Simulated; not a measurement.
**BaTiO3: energy landscapes**

Aim: for BaTiO3, strain the cell along the Voigt pattern (1, 1, 0, 0, 0, 0) and strain the cell along the Voigt pattern (0, 1, 0, 0, 0, 0).

Computed with an electronic-structure code (DFT r2SCAN+U, scalar-relativistic, plane waves, PAW, unless a step's input says otherwise).

## (1) The structure to begin with

Symmetry: Amm2, No. 38, orthorhombic system. Conventional cell: a = 3.995 Å, b = 5.685 Å, c = 5.696 Å, α = 90.00°, β = 90.00°, γ = 90.00°. Around Ba (site symmetry mm2) lie 12 O at 2.79 to 2.90 Å. Around Ti (site symmetry mm2) lie 6 O at 1.91 to 2.12 Å. O (site symmetry mm2) has 2 Ti at 2.00 Å and 4 Ba at 2.79 to 2.90 Å as nearest neighbours. Around O (site symmetry m) lie 2 Ti at 1.91 to 2.12 Å.

As a file:

```cif
data_structure
_symmetry_space_group_name_H-M 'Amm2'
_symmetry_Int_Tables_number 38
_cell_length_a 3.9951
_cell_length_b 5.6850
_cell_length_c 5.6960
_cell_angle_alpha 90.000
_cell_angle_beta 90.000
_cell_angle_gamma 90.000
_cell_volume 129.37
loop_
_atom_site_label
_atom_site_type_symbol
_atom_site_symmetry_multiplicity
_atom_site_Wyckoff_symbol
_atom_site_fract_x
_atom_site_fract_y
_atom_site_fract_z
_atom_site_occupancy
Ba1 Ba 2 a 0.00000 0.50000 0.50441 1
Ti1 Ti 2 b 0.50000 0.50000 0.01358 1
O1 O 2 a 0.00000 0.50000 0.99471 1
O2 O 4 e 0.50000 0.25367 0.24176 1
```

It is the result of an earlier relaxation at this level (volume 12.94 Å³/atom; gap on the mesh: 2.82 eV).

## (2) Next: energy and stress against strain

The cell is strained by ε times the Voigt pattern (1, 1, 0, 0, 0, 0) (xx, yy, zz, yz, xz, xy; engineering shear), with fractional coordinates fixed (clamped ions). The stress on the pattern is the sum of the stress components weighted by it, tension positive.

## (3) ε = -0.0200

Contents of input.yaml:

```yaml
crystal:
  lattice:
    - [3.9152411434, 0.0, 0.0]
    - [0.0, 2.785627193, 2.8480072467]
    - [0.0, -2.785627193, 2.8480072467]
  atoms:
    - { symbol: Ba, position: [0.0, 0.0044061013, 0.0044061013] }
    - { symbol: Ti, position: [0.5, 0.5135753574, 0.5135753574] }
    - { symbol: O, position: [0.0, 0.4947134011, 0.4947134011] }
    - { symbol: O, position: [0.5, 0.4954342955, 0.9880908446] }
    - { symbol: O, position: [0.5, 0.9880908446, 0.4954342955] }
basis:
  ecutwfc: 500
kpoints:
  mp_grid: { grid: [6, 6, 6] }
hamiltonian:
  xc: r2scan
  hubbard: { sites: [{ species: Ti, l: d, u_eff: 4.0 }] }
scf:
  occupations: { method: gaussian, width: 0.05 }
output:
  forces: true
  stress: true
  eigenvalues: true
```

Launch:

```bash
$ dft run input.yaml --threads 1 --pin off --max-ram 2560MiB --backend cpu --events-out ev --progress --plain --runs-dir out
```

Standard output, cut to the lines that bear on the results:

```text
Warning: RAYON_NUM_THREADS=1 ignored (pool sized by the plan → 1); use --threads N
Ba: projections on atomic orbitals take those of the free atom [Kr 4d10] 5s2 5p6 6s2, of charge +0.00 (hamiltonian.pseudopotentials.projection_atoms); the dataset's partial waves leave at most 9.7e-6 of an orbital's norm unspanned inside its sphere
Ti: projections on atomic orbitals take those of the free atom [Ne] 3s2 3p6 3d2 4s2, of charge +0.00 (hamiltonian.pseudopotentials.projection_atoms); the dataset's partial waves leave at most 4.1e-7 of an orbital's norm unspanned inside its sphere
[...]
SCF converged after 9 iterations
Free energy (F): -10180.365222 eV
[...]
E sigma→0 (E₀):  -10180.365222 eV
Fermi energy:    12.082555 eV
[...]
--- Forces (eV/Å), atoms counted from 1 ---
  atom   1  Ba    -0.00000000     0.00000000    -0.01621717
  atom   2  Ti    -0.00000000     0.00000000    -0.19426955
  atom   3  O     -0.00000000     0.00000000    -0.06266102
  atom   4  O      0.00000000    -0.16992718     0.13662039
  atom   5  O      0.00000000     0.16992718     0.13662039
[...]
--- Stress (GPa, compression-positive) ---
        9.447306      -0.000000       0.000000
       -0.000000       9.918535      -0.000000
        0.000000      -0.000000       4.286004
  P = ⅓ Tr σ = 7.8839 GPa (78.839 kbar)
--- Band table (eV; the first three rows and the last of 52) ---
[... band rows left out ...]
[...]
Occupation matrices written to <dir>
```

Run time: 51 s. Hardware: 1 thread of Intel Xeon at 2.50GHz (Skylake/Cascade Lake), shared host; peak memory 0.57 GiB.

## (4) At ε = 0.0150

Changes to input.yaml since step 3:

```diff
@@ -2,5 +2,5 @@
   lattice:
-    - [3.9152411434, 0.0, 0.0]
-    - [0.0, 2.785627193, 2.8480072467]
-    - [0.0, -2.785627193, 2.8480072467]
+    - [4.0550711843, 0.0, 0.0]
+    - [0.0, 2.8851138784, 2.8480072467]
+    - [0.0, -2.8851138784, 2.8480072467]
   atoms:
```

Launch:

```bash
$ dft run input.yaml --threads 1 --pin off --max-ram 2560MiB --backend cpu --events-out ev --progress --plain --runs-dir out
```

Standard output, cut to the lines that bear on the results:

```text
[...]
SCF converged after 9 iterations
Free energy (F): -10180.401637 eV
[...]
E sigma→0 (E₀):  -10180.401637 eV
Fermi energy:    11.013299 eV
[...]
--- Forces (eV/Å), atoms counted from 1 ---
  atom   1  Ba     0.00000000     0.00000000     0.01030677
  atom   2  Ti     0.00000000     0.00000000     0.13790263
  atom   3  O      0.00000000     0.00000000     0.03553085
  atom   4  O      0.00000000     0.12038845    -0.09179327
  atom   5  O      0.00000000    -0.12038845    -0.09179327
[...]
--- Stress (GPa, compression-positive) ---
       -5.750555       0.000000       0.000000
        0.000000      -6.361311      -0.000000
        0.000000      -0.000000      -2.667193
  P = ⅓ Tr σ = -4.9264 GPa (-49.264 kbar)
--- Band table (eV; the first three rows and the last of 52) ---
[... band rows left out ...]
[...]
Occupation matrices written to <dir>
```

It took 51 s on 1 thread of Intel Xeon at 2.50GHz (Skylake/Cascade Lake), shared host; peak memory 0.57 GiB.

## (5) Point ε = -0.0100

Changes to input.yaml since step 4:

```diff
@@ -2,5 +2,5 @@
   lattice:
-    - [4.0550711843, 0.0, 0.0]
-    - [0.0, 2.8851138784, 2.8480072467]
-    - [0.0, -2.8851138784, 2.8480072467]
+    - [3.9551925837, 0.0, 0.0]
+    - [0.0, 2.8140519602, 2.8480072467]
+    - [0.0, -2.8140519602, 2.8480072467]
   atoms:
```

Launch:

```bash
$ dft run input.yaml --threads 1 --pin off --max-ram 2560MiB --backend cpu --events-out ev --progress --plain --runs-dir out
```

Standard output, cut to the lines that bear on the results:

```text
[...]
SCF converged after 9 iterations
Free energy (F): -10180.421606 eV
[...]
E sigma→0 (E₀):  -10180.421606 eV
Fermi energy:    11.761693 eV
[...]
--- Forces (eV/Å), atoms counted from 1 ---
  atom   1  Ba    -0.00000000     0.00000000    -0.00728133
  atom   2  Ti    -0.00000000     0.00000000    -0.09607118
  atom   3  O     -0.00000000     0.00000000    -0.02904613
  atom   4  O      0.00000000    -0.08378231     0.06625070
  atom   5  O      0.00000000     0.08378231     0.06625070
[...]
--- Stress (GPa, compression-positive) ---
        4.443456      -0.000000       0.000000
       -0.000000       4.737281      -0.000000
        0.000000      -0.000000       2.030199
  P = ⅓ Tr σ = 3.7370 GPa (37.370 kbar)
--- Band table (eV; the first three rows and the last of 52) ---
[... band rows left out ...]
[...]
Occupation matrices written to <dir>
```

It took 51 s on 1 thread of Intel Xeon at 2.50GHz (Skylake/Cascade Lake), shared host; peak memory 0.57 GiB.

## (6) At ε = 0.0050

Changes to input.yaml since step 5:

```diff
@@ -2,5 +2,5 @@
   lattice:
-    - [3.9551925837, 0.0, 0.0]
-    - [0.0, 2.8140519602, 2.8480072467]
-    - [0.0, -2.8140519602, 2.8480072467]
+    - [4.015119744, 0.0, 0.0]
+    - [0.0, 2.8566891111, 2.8480072467]
+    - [0.0, -2.8566891111, 2.8480072467]
   atoms:
```

Launch:

```bash
$ dft run input.yaml --threads 1 --pin off --max-ram 2560MiB --backend cpu --events-out ev --progress --plain --runs-dir out
```

Standard output, cut to the lines that bear on the results:

```text
Warning: RAYON_NUM_THREADS=1 ignored (pool sized by the plan → 1); use --threads N
Ba: projections on atomic orbitals take those of the free atom [Kr 4d10] 5s2 5p6 6s2, of charge +0.00 (hamiltonian.pseudopotentials.projection_atoms); the dataset's partial waves leave at most 9.7e-6 of an orbital's norm unspanned inside its sphere
[...]
  atom   3  O      0.00000000     0.00000000     0.01270920
  atom   4  O     -0.00000000     0.04064485    -0.03153186
  atom   5  O     -0.00000000    -0.04064485    -0.03153186
[...]
--- Stress (GPa, compression-positive) ---
       -2.038446       0.000000       0.000000
        0.000000      -2.218758       0.000000
        0.000000       0.000000      -0.937091
  P = ⅓ Tr σ = -1.7314 GPa (-17.314 kbar)
--- Band table (eV; the first three rows and the last of 52) ---
[... band rows left out ...]
[...]
Occupation matrices written to <dir>
```

Wall time 51 s (1 thread of Intel Xeon at 2.50GHz (Skylake/Cascade Lake), shared host); peak memory 0.57 GiB.

## (7) At ε = 0.0200

Changes to input.yaml since step 6:

```diff
@@ -2,5 +2,5 @@
   lattice:
-    - [4.015119744, 0.0, 0.0]
-    - [0.0, 2.8566891111, 2.8480072467]
-    - [0.0, -2.8566891111, 2.8480072467]
+    - [4.0750469044, 0.0, 0.0]
+    - [0.0, 2.899326262, 2.8480072467]
+    - [0.0, -2.899326262, 2.8480072467]
   atoms:
```

Launch:

```bash
$ dft run input.yaml --threads 1 --pin off --max-ram 2560MiB --backend cpu --events-out ev --progress --plain --runs-dir out
```

Standard output, cut to the lines that bear on the results:

```text
Warning: RAYON_NUM_THREADS=1 ignored (pool sized by the plan → 1); use --threads N
Ba: projections on atomic orbitals take those of the free atom [Kr 4d10] 5s2 5p6 6s2, of charge +0.00 (hamiltonian.pseudopotentials.projection_atoms); the dataset's partial waves leave at most 9.7e-6 of an orbital's norm unspanned inside its sphere
[...]
  atom   3  O      0.00000000     0.00000000     0.04559949
  atom   4  O      0.00000000     0.15930125    -0.12052053
  atom   5  O      0.00000000    -0.15930125    -0.12052053
[...]
--- Stress (GPa, compression-positive) ---
       -7.440377       0.000000       0.000000
        0.000000      -8.295802       0.000000
        0.000000       0.000000      -3.464060
  P = ⅓ Tr σ = -6.4001 GPa (-64.001 kbar)
--- Band table (eV; the first three rows and the last of 52) ---
[... band rows left out ...]
[...]
Occupation matrices written to <dir>
```

Run time: 51 s. Hardware: 1 thread of Intel Xeon at 2.50GHz (Skylake/Cascade Lake), shared host; peak memory 0.58 GiB.

## (8) The scan collected

The scan, with free energies counted from the undisturbed cell:

```csv
ε,ΔE (meV/atom),stress on the pattern (GPa),pressure (GPa),gap on the mesh (eV)
-0.0200,14.9,-19.37,7.9,2.90
-0.0100,3.6,-9.18,3.7,2.87
0.0000,0.0,0.01,0.0,2.82
0.0050,0.9,4.26,-1.7,2.80
0.0150,7.6,12.11,-4.9,2.74
0.0200,13.3,15.74,-6.4,2.71
```

## (9) Next: a strain scan

The cell is strained by ε times the Voigt pattern (0, 1, 0, 0, 0, 0) (xx, yy, zz, yz, xz, xy; engineering shear), with fractional coordinates fixed (clamped ions). The stress on the pattern is the sum of the stress components weighted by it, tension positive.

## (10) Point ε = -0.0400

Changes to input.yaml since step 7:

```diff
@@ -2,5 +2,5 @@
   lattice:
-    - [4.0750469044, 0.0, 0.0]
-    - [0.0, 2.899326262, 2.8480072467]
-    - [0.0, -2.899326262, 2.8480072467]
+    - [3.9951440239, 0.0, 0.0]
+    - [0.0, 2.7287776584, 2.8480072467]
+    - [0.0, -2.7287776584, 2.8480072467]
   atoms:
@@ -24 +24,5 @@
   eigenvalues: true
+  write_density: true
+  write_potential: true
+  elf: true
+  volumetric_format: npy
```

Launch:

```bash
$ dft run input.yaml --threads 1 --pin off --max-ram 2560MiB --backend cpu --events-out ev --progress --plain --runs-dir out
```

Standard output:

```text
Warning: RAYON_NUM_THREADS=1 ignored (pool sized by the plan → 1); use --threads N
Ba: projections on atomic orbitals take those of the free atom [Kr 4d10] 5s2 5p6 6s2, of charge +0.00 (hamiltonian.pseudopotentials.projection_atoms); the dataset's partial waves leave at most 9.7e-6 of an orbital's norm unspanned inside its sphere
Ti: projections on atomic orbitals take those of the free atom [Ne] 3s2 3p6 3d2 4s2, of charge +0.00 (hamiltonian.pseudopotentials.projection_atoms); the dataset's partial waves leave at most 4.1e-7 of an orbital's norm unspanned inside its sphere
O: projections on atomic orbitals take those of the free atom [He] 2s2 2p4, of charge +0.00 (hamiltonian.pseudopotentials.projection_atoms); the dataset's partial waves leave at most 1.9e-8 of an orbital's norm unspanned inside its sphere
Engine: dft, x86_64-unknown-linux-gnu
Pseudopotentials: kind: paw
Pseudopotential: Ba, paw, valence charge 10, recommended cutoff 500 eV (meta_gga), Ba.paw
Pseudopotential: Ti, paw, valence charge 12, recommended cutoff 500 eV (meta_gga), Ti.paw
Pseudopotential: O, paw, valence charge 6, recommended cutoff 500 eV (meta_gga), O.paw
Functional definition: r2SCAN
  parameter k0 = 0.174
  parameter k1 = 0.065
  parameter a1 = 4.9479
  exchange = r2scan_x(k0 = k0, k1 = k1, a1 = a1)
  correlation = r2scan_c
Crystal: 5 atoms, lattice volume = 62.097 Å³
Basis set: ecut = 500 eV, 1573 PW (Γ), exchange–correlation on 120×120×120 points (64 copies of the dense FFT grid, shifted against one another)
Bands: 25, of which v1, the nominal top of the filled ones, is band 20 counted from 1 (19 counted from 0)
Symmetry: 4 space group operations
Space group: Amm2 (ITA 38), of the structure as read, at distance tolerance 4.0e-5 Å
k-points: 52 of 216 (time reversal used)
Non-local potential: Ba, projectors of the file, l = 0: 3, l = 1: 2, l = 2: 2, l = 3: 2
Non-local potential: Ti, projectors of the file, l = 0: 3, l = 1: 2, l = 2: 3, l = 3: 1
Non-local potential: O, projectors of the file, l = 0: 2, l = 1: 2, l = 2: 1
PAW form: soft (Blöchl's): semilocal exchange-correlation on the pseudo side does not see the compensation charge
PAW frozen core: Ba, regenerated for the run's functional (the file was generated under x = pbe(κ = 0.804, μ = 0.2195149727645171), c = pbe(β = 0.06672455060314922))
PAW frozen core: Ti, regenerated for the run's functional (the file was generated under x = pbe(κ = 0.804, μ = 0.2195149727645171), c = pbe(β = 0.06672455060314922))
PAW frozen core: O, regenerated for the run's functional (the file was generated under x = pbe(κ = 0.804, μ = 0.2195149727645171), c = pbe(β = 0.06672455060314922))
PAW one-centre angular grid: Ba, 302 points (default); XC on 160 Gauss nodes
PAW one-centre angular grid: Ti, 590 points (default); XC on 160 Gauss nodes
PAW one-centre angular grid: O, 302 points (default); XC on 160 Gauss nodes
Initial density: superposition of atomic densities (chi_scale 0.1, normalization cell, long waves kept (reshape's long-wave potential 0.00 eV rms))
Initial wavefunctions: pseudopotential atomic-orbital guess
Functional: x = r2scan, c = r2scan; τ floored in thin density (d = 2e-4 eV/Å³)
SCF iter   1: F=—  HF=-10180.624313 eV  |F-HF|=—  |Δ(HF+E_count)|=         —  Δρ=6.93e-2  dr2=4.06e0  dr2_τ=4.01e-1  ethr=3.10e-3  ⟨swp⟩=7.5  Hψ=7077  notcnv=0
preconditioner: auto → Resta (q_TF=auto, 2.535 Å⁻¹)  ε∞=4.7  [insulator: Δε(μ)=4.225 eV  Ē_g=13.414 eV  σ=0.050 eV  W_gap=1.00  n_scr=18 (ndim 8)  ℏωp=25.8 eV  f_vac=0.000  D(μ)=0.00/eV (n_scr^D=0)  ε∞_Penn≈4.7]
SCF iter   2: F=—  HF=-10180.293770 eV  |F-HF|=—  |Δ(HF+E_count)|=   3.31e-1  Δρ=3.47e-2  dr2=5.80e-1  dr2_τ=9.78e-2  ethr=3.10e-3  ⟨swp⟩=3.0  Hψ=3164  notcnv=0  defer=52
SCF iter   3: F=—  HF=-10180.307742 eV  |F-HF|=—  |Δ(HF+E_count)|=   1.40e-2  Δρ=1.41e-2  dr2=1.23e-1  dr2_τ=1.08e-2  ethr=1.45e-3  ⟨swp⟩=2.3  Hψ=1970  notcnv=0  defer=52
SCF iter   4: F=—  HF=-10180.319726 eV  |F-HF|=—  |Δ(HF+E_count)|=   1.20e-2  Δρ=5.37e-3  dr2=1.47e-2  dr2_τ=2.27e-3  ethr=3.07e-4  ⟨swp⟩=2.7  Hψ=2356  notcnv=0  defer=52
SCF iter   5: F=—  HF=-10180.319622 eV  |F-HF|=—  |Δ(HF+E_count)|=   1.04e-4  Δρ=1.62e-3  dr2=1.45e-3  dr2_τ=1.35e-4  ethr=3.68e-5  ⟨swp⟩=2.7  Hψ=2555  notcnv=0  defer=52
SCF iter   6: F=—  HF=-10180.319614 eV  |F-HF|=—  |Δ(HF+E_count)|=   8.28e-6  Δρ=3.55e-4  dr2=8.90e-5  dr2_τ=5.95e-6  ethr=3.62e-6  ⟨swp⟩=2.8  Hψ=2364  notcnv=0  defer=52
SCF iter   7: F=—  HF=-10180.319607 eV  |F-HF|=—  |Δ(HF+E_count)|=   6.32e-6  Δρ=1.37e-4  dr2=9.72e-6  dr2_τ=1.10e-6  ethr=2.22e-7  ⟨swp⟩=2.2  Hψ=1892  notcnv=0  defer=52
SCF iter   8: F=—  HF=-10180.319607 eV  |F-HF|=—  |Δ(HF+E_count)|=   6.30e-7  Δρ=4.20e-5  dr2=8.88e-7  dr2_τ=1.33e-7  ethr=2.43e-8  ⟨swp⟩=2.0  Hψ=1969  notcnv=0  defer=52
SCF iter   9: F=-10180.319607 eV  HF=-10180.319607 eV  |F-HF|=6.13e-10  |Δ(HF+E_count)|=   2.74e-8  Δρ=7.25e-6  dr2=2.45e-8  dr2_τ=2.45e-9  ethr=2.50e-10  ⟨swp⟩=16.0  Hψ=10580  notcnv=0
SCF 1 converged in 9 iterations: F = -10180.319607 eV  dr2 = 2.45e-8
SCF converged after 9 iterations
Free energy (F): -10180.319607 eV
Harris-Foulkes:  -10180.319607 eV  (|F-HF|=6.13e-10)
Internal energy: -10180.319607 eV  (E = F + TS)
E sigma→0 (E₀):  -10180.319607 eV
Fermi energy:    12.063493 eV
--- Per-component energies (eV) ---
  E_band       = -156.729137
  E_kinetic    = 978.457616
  E_local      = -2057.919762  (includes V_loc(G=0)·N_el)
  E_nonlocal   = 198.476613
  E_hartree    = 806.103550
  E_xc         = -476.999068
  E_vxc        = -606.417045  (∫ρ·V_xc dr)
  E_hubbard    = 3.289476  (on-site DFT+U / exact-exchange correction)
  E_vhub       = 2.308065  (the Hubbard potential's part of the band-sum identity)
  E_paw        = -6784.959045  (= ΣΔE_a)
  E_vpaw       = -320.529936  (= ΣTr[D̂ρ^β])
  E_aug_tail   = 0.003109  (compensation charges beyond the density's cutoff)
  E_vtau       = 36.684898  (kinetic-family band-sum trace: ∫τ·v_τ [+ j·A + Jᵃ·Aᵃ] dr)
  E_ewald      = -2846.493232
  E_core_change = -0.278864  (= ΣΔE_core)
  E_smearing   = -0.000000  (= −TS)
  E_closure    = -0.000000  (closes the sum)
  Σ components = -10180.319607   (vs F -10180.319607, Δ=0.00e0)
--- Forces (eV/Å), atoms counted from 1 ---
  atom   1  Ba     0.00000000     0.00000000    -0.02013229
  atom   2  Ti     0.00000000     0.00000000    -0.34895260
  atom   3  O      0.00000000     0.00000000    -0.01695898
  atom   4  O      0.00000000    -0.31219333     0.19306362
  atom   5  O      0.00000000     0.31219333     0.19306362
  max |Σ_I F_I| component: 8.34e-5 eV/Å
--- Stress (GPa, compression-positive) ---
        4.927784       0.000000       0.000000
        0.000000      15.532523       0.000000
        0.000000       0.000000       4.029022
  P = ⅓ Tr σ = 8.1631 GPa (81.631 kbar)
--- Band table (eV; the first three rows and the last of 52) ---
  k-point 0: bands = ["-49.0395", "-24.2011", "-24.1648", "-24.1442", "-14.6667", "-7.3288", "-6.6502", "-6.5284", "0.4913", "0.5007", "0.6293", "8.0847", "8.1977", "8.3228", "9.2188", "9.2659", "9.5116", "10.2480", "10.3439", "10.5126", "13.4960", "13.6839", "13.7036", "15.0327", "15.2046"]
  k-point 1: bands = ["-49.0392", "-24.2098", "-24.1707", "-24.1436", "-14.6269", "-7.3416", "-6.6275", "-6.5356", "0.5547", "0.5928", "0.6990", "7.6826", "8.1048", "8.1682", "8.9761", "9.0622", "9.2747", "9.8076", "10.1872", "10.2802", "13.6027", "14.0272", "14.0422", "15.0811", "15.8683"]
  k-point 2: bands = ["-49.0382", "-24.2341", "-24.1755", "-24.1424", "-14.5448", "-7.4674", "-6.5416", "-6.4736", "0.6680", "0.7324", "0.9059", "6.7638", "7.8152", "7.9247", "8.6305", "8.8419", "8.8913", "9.1102", "9.9080", "9.9467", "13.6783", "14.7486", "14.7761", "15.1042", "16.8487"]
  k-point 51: bands = ["-49.0365", "-24.2531", "-24.2219", "-24.1892", "-14.3296", "-6.5140", "-6.4005", "-6.3463", "-0.2405", "-0.1932", "-0.1809", "5.8662", "6.5188", "6.7259", "8.2675", "8.3481", "8.5864", "10.5775", "10.5920", "10.6310", "15.6336", "15.6690", "15.6985", "17.8773", "18.2384"]
Occupation matrices written to <dir>
```

It took 54 s on 1 thread of Intel Xeon at 2.50GHz (Skylake/Cascade Lake), shared host; peak memory 0.56 GiB.

The maps below are laid out on this run's own conventional cell (a, b, c = 3.995, 5.458, 5.696 Å).

Density in a lattice plane of the grid's cell (edges 4.00 and 5.70 Å, at 0.000 of the third edge), which holds Ba and Ti and O.

Values in e/Å³, 12 rows by 8 columns:
```
1.13 1.32 0.52 0.10 0.05 0.10 0.52 1.32
0.86 0.58 0.18 0.10 0.10 0.10 0.18 0.58
0.17 0.12 0.09 0.13 0.18 0.13 0.09 0.12
0.39 0.25 0.13 0.32 0.77 0.32 0.13 0.25
3.16 1.31 0.37 2.89 7.01 2.89 0.37 1.31
7.58 3.24 0.63 5.28 9.86 5.28 0.63 3.24
3.92 1.56 0.35 1.57 4.41 1.57 0.35 1.56
0.51 0.30 0.13 0.17 0.31 0.17 0.13 0.30
0.21 0.14 0.08 0.10 0.14 0.10 0.08 0.14
0.97 0.66 0.20 0.09 0.10 0.09 0.20 0.66
1.02 1.33 0.55 0.10 0.05 0.10 0.55 1.33
0.19 1.14 0.79 0.12 0.04 0.12 0.79 1.14
```
Columns run along the first of these edges and rows up along the second, over one cell in 8 and 12 even steps from the bottom left corner. Atoms in the plane (fractional): Ba at (0.00, 0.00), Ti at (0.50, 0.51), O at (0.00, 0.49).

ELF in the same plane.

Ten even steps from '0' (0.00) to '9' (0.87):
```
1279951000159972
7899730000037998
9997300000003799
7652000000000256
1000000000000000
2210000000000012
7763001343100367
9986125767521689
6897147414741798
2587247202742785
5797236646632797
9997213666312799
8864100111001468
3221000000000122
1100000000000001
7753100000001357
9998410000014899
6799830000038997
0269951000159962
0059972000279950
```
Columns run along the first of these edges and rows up along the second, over one cell in 16 and 20 even steps from the bottom left corner. Atoms in the plane (fractional): Ba at (0.00, 0.00), Ti at (0.50, 0.51), O at (0.00, 0.49).

Both are smooth fields of the valence electrons: close to the nuclei they are not physical.

The highest ELF values outside the cores: 0.83 in the shell around O, 0.6 Å from O.

[end of part 1 of 2]
